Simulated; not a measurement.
# TmF: what a guessed cell relaxes into, part 2 of 2

Where does this trial cell of TmF go when cell and atoms are let free?

DFT PBE, scalar-relativistic, plane waves, PAW; 4f electrons in the core of a trivalent norm-conserving potential. The steps go on from the part before.

### Step 4. Relaxation on the finer mesh

The end of the coarse run is made exact in the group found at a tolerance of 0.06 Å and reduced to its primitive cell.

Contents of input.yaml:

```yaml
crystal:
  lattice:
    - [3.2497178267, 0.0, 0.0]
    - [-1.6248589133, 2.814338193, 0.0]
    - [0.0, 0.0, 3.8450087654]
  atoms:
    - { symbol: Tm, position: [0.6666666667, 0.3333333333, 0.0] }
    - { symbol: F, position: [0.0, 0.0, 0.5] }
basis:
  ecutwfc: 690
kpoints:
  mp_grid: { grid: [18, 18, 14] }
hamiltonian:
  xc: pbe
  pseudopotentials:
    kind: paw
    paw: { Tm: "pseudopotentials/pbe/nc/lanthanide_3plus/Tm.nc.paw" }
scf:
  occupations: { method: gaussian, width: 0.1 }
output:
  forces: true
  stress: true
  eigenvalues: true
relax:
  adjacent_minimum: "off"
  f_tol: 0.01
  max_steps: 80
  cell: { stress_tol: 0.05 }
```

The run is started by

```
> dft run input.yaml --threads 1 --pin off --max-ram 2560MiB --backend cpu --events-out ev --progress --plain --runs-dir out
```

The log of the run, cut to the lines that bear on the results:

```text
Warning: RAYON_NUM_THREADS=1 ignored (pool sized by the plan → 1); use --threads N
Tm: read from a norm-conserving record beside PAW files; such a site has no one-centre terms, and under a hybrid no exact exchange with its core (scaled_semilocal), whatever hamiltonian.pseudopotentials.frozen_core_exchange says
[...]
Pseudopotentials: kind: paw
Pseudopotential: Tm, nc, valence charge 11, recommended cutoff 680.284656 eV (normal), <dir>
Pseudopotential: F, paw, valence charge 7, recommended cutoff 420 eV (normal), F.paw
Functional definition: PBE
[...]
Crystal: 2 atoms, lattice volume = 35.166 Å³
Basis set: ecut = 690 eV, 1427 PW (Γ), exchange–correlation on 60×60×72 points (8 copies of the dense FFT grid, shifted against one another)
Bands: 13, of which v1, the nominal top of the filled ones, is band 9 counted from 1 (8 counted from 0)
Symmetry: 12 space group operations
[...]
--- Stress (GPa, compression-positive) ---
        0.002931      -0.000000      -0.000000
       -0.000000       0.002931      -0.000000
       -0.000000      -0.000000       0.006445
  P = ⅓ Tr σ = 0.0041 GPa (0.041 kbar)
--- Band table (eV; the first three rows and the last of 296) ---
  k-point 0: bands = ["-41.9698", "-15.0390", "-14.4443", "-14.2518", "-14.2518", "4.0070", "4.5570", "4.5570", "7.5379", "11.1027", "13.7215", "13.7215", "16.3598"]
[...]
--- Relaxed structure (3 steps of the walk, 3 accepted, 1 SCFs on fresh bases) ---
  F+E_penalty+E_count = -2057.34506936 eV   max|allowed force component| = 4.106e-17 eV/Å   (the final SCF, on the basis selected at the relaxed cell)
  cell:  # Å, volume = 35.2153 Å³
    - [3.251005357545766, -2.8878974466646676e-11, 5.426989494136976e-31]
    - [-1.625502678747873, 2.815453227488385, -5.2759515831240785e-20]
    - [1.8082343554264093e-33, -7.208117394383617e-20, 3.8473808785729284]
  atoms:
    - { symbol: Tm, position: [0.6666666666666666, 0.3333333333333333, -5.634849720101717e-34] }
    - { symbol: F, position: [-2.775557561562892e-17, -1.1781274581681294e-33, 0.5] }
```

It took 3.1 min on 1 thread of Intel Xeon at 2.50GHz (Skylake/Cascade Lake), shared host; peak memory 0.62 GiB.

The steps of the relaxation:

```
step  energy from step 1 (eV/cell)  largest force component (eV/Å)  pressure (GPa)  volume (Å³)
   1                        0.0000                          0.0000            0.08        35.17
   2                        0.0001                          0.0000           -0.06        35.25
   3                        0.0001                          0.0000            0.00        35.22
   4                        0.0000                          0.0000            0.00        35.22
```

Step 1 is the start. Step 4 repeats the geometry before it on a plane-wave basis chosen anew for that cell, so its energy need not be comparable with the rows above.

|  | before | after | change |
| --- | --- | --- | --- |
| a (Å) | 3.250 | 3.251 | 0.0 % |
| b (Å) | 3.250 | 3.251 | 0.0 % |
| c (Å) | 3.845 | 3.847 | +0.1 % |
| volume (Å³/atom) | 17.58 | 17.61 | +0.1 % |
| shortest distance (Å) | 2.686 | 2.688 | +0.1 % |
| space group (0.01 Å) | P-6m2 | P-6m2 | same |

Forces and stress were held to the start's 12 operations: a distortion of lower symmetry was not tested.

### Step 5. A further run, with the input changed

Contents of input.yaml:

```yaml
crystal:
  lattice:
    - [3.2510053575, 0.0, 0.0]
    - [-1.6255026787, 2.8154532275, 0.0]
    - [0.0, 0.0, 3.8473808786]
  atoms:
    - { symbol: Tm, position: [0.6666666667, 0.3333333333, 0.0] }
    - { symbol: F, position: [0.0, 0.0, 0.5] }
basis:
  ecutwfc: 690
kpoints:
  mp_grid: { grid: [18, 18, 14] }
hamiltonian:
  xc: pbe
  pseudopotentials:
    kind: paw
    paw: { Tm: "pseudopotentials/pbe/nc/lanthanide_3plus/Tm.nc.paw" }
scf:
  occupations: { method: fermi_dirac, width: 1.0 }
  max_iter: 80
output:
  forces: true
  eigenvalues: true
  stress: true
```

The run is started by

```
> dft run input.yaml --threads 1 --pin off --max-ram 2560MiB --backend cpu --events-out ev --progress --plain --runs-dir out
```

The log of the run, cut to the lines that bear on the results:

```text
Warning: RAYON_NUM_THREADS=1 ignored (pool sized by the plan → 1); use --threads N
Tm: read from a norm-conserving record beside PAW files; such a site has no one-centre terms, and under a hybrid no exact exchange with its core (scaled_semilocal), whatever hamiltonian.pseudopotentials.frozen_core_exchange says
band count auto-derived: 18, from the close of a first SCF at 13 (N_el = 18.0; filled up to band 9; 13 by the electrons, moments and atoms)
[...]
[... 4 set-up lines as earlier in the session ...]
[...]
Crystal: 2 atoms, lattice volume = 35.215 Å³
Basis set: ecut = 690 eV, 1427 PW (Γ), exchange–correlation on 60×60×72 points (8 copies of the dense FFT grid, shifted against one another)
[...]
SCF iter   6: F=-2059.000465 eV  HF=-2059.000465 eV  |F-HF|=0.00e0  |Δ(HF+E_count)|=  5.91e-12  Δρ=3.28e-8  dr2=4.30e-13  ethr=1.00e-12  ⟨swp⟩=1.0  Hψ=11848  notcnv=0
[...]
SCF converged after 17 iterations (11 of them on 13 bands)
Free energy (F): -2059.000465 eV
[...]
E sigma→0 (E₀):  -2057.381857 eV
Entropy (-TS):   -3.237216 eV (-1618.608 meV/atom)
Fermi energy:    11.022030 eV
[...]
--- Forces (eV/Å), atoms counted from 1 ---
  atom   1  Tm     0.00000000    -0.00000000     0.00000000
  atom   2  F     -0.00000000    -0.00000000     0.00000000
[...]
--- Stress (GPa, compression-positive) ---
        7.160389       0.000000       0.000000
        0.000000       7.160389       0.000000
        0.000000       0.000000      -0.989107
  P = ⅓ Tr σ = 4.4439 GPa (44.439 kbar)
--- Band table (eV; the first three rows and the last of 296) ---
[...]
```

Run time: 1.9 min. Hardware: 1 thread of Intel Xeon at 2.50GHz (Skylake/Cascade Lake), shared host; peak memory 0.65 GiB.

### Step 6. Checking the result

The program finished normally, with warnings (mixed paw set). That alone doesn't make the input a sound one.

The suspect setting: scf.occupations.method is fermi_dirac; scf.occupations.width is 1.0. The width is far wider than usual, so occupations near the Fermi level are blurred and the entropy term grows. A Fermi-Dirac width of 1 eV is an electron temperature of 11600 K.

The way back: set scf.occupations.method to gaussian and scf.occupations.width to 0.1.

| run | ending | energy change | pressure (GPa) | gap (eV) | force (eV/Å) | cycles | time |
| --- | --- | --- | --- | --- | --- | --- | --- |
| step 4 | converged | 0 | 0.0 | 0.00 | 0.00 | - | 3.1 min |
| altered | converged | -19.1 meV/atom (σ→0) | 4.4 | 0.00 | 0.00 | 17 | 1.9 min |

Changing the smearing moves the energy by -19.1 meV/atom (σ→0 values), and the pressure goes from 0.0 to 4.4 GPa.

### Step 7. Summary of results

This closing draws on all 2 parts. Changes of volume or cell count from the first structure of part 1.

| quantity | value |
| --- | --- |
| symmetry at the end (tolerance 0.05 Å) | space group P-6m2 (No. 187) |
| conventional cell | a = 3.251 Å, b = 3.251 Å, c = 3.847 Å, α = 90.00°, β = 90.00°, γ = 120.00° |
| volume | 17.61 Å³/atom |
| energy over the elements (uncorrected; H, N, O, F and Cl as molecules) | -1.95 eV/atom |
| gap on the mesh | none (metal) |

What this shows: The space group P-6m2 (No. 187) is kept, and the volume per atom shrinks by 21.9 % from the first guess. It lies below the elements, which doesn't yet make it stable: competing phases were not computed in this session. No finished test with a distortion of lower symmetry is shown, so the end may be a saddle point. Spin-orbit coupling is left out for Tm. The lanthanide's 4f electrons sit in the core of its potential, so it is trivalent by construction and shows no f bands or moments.

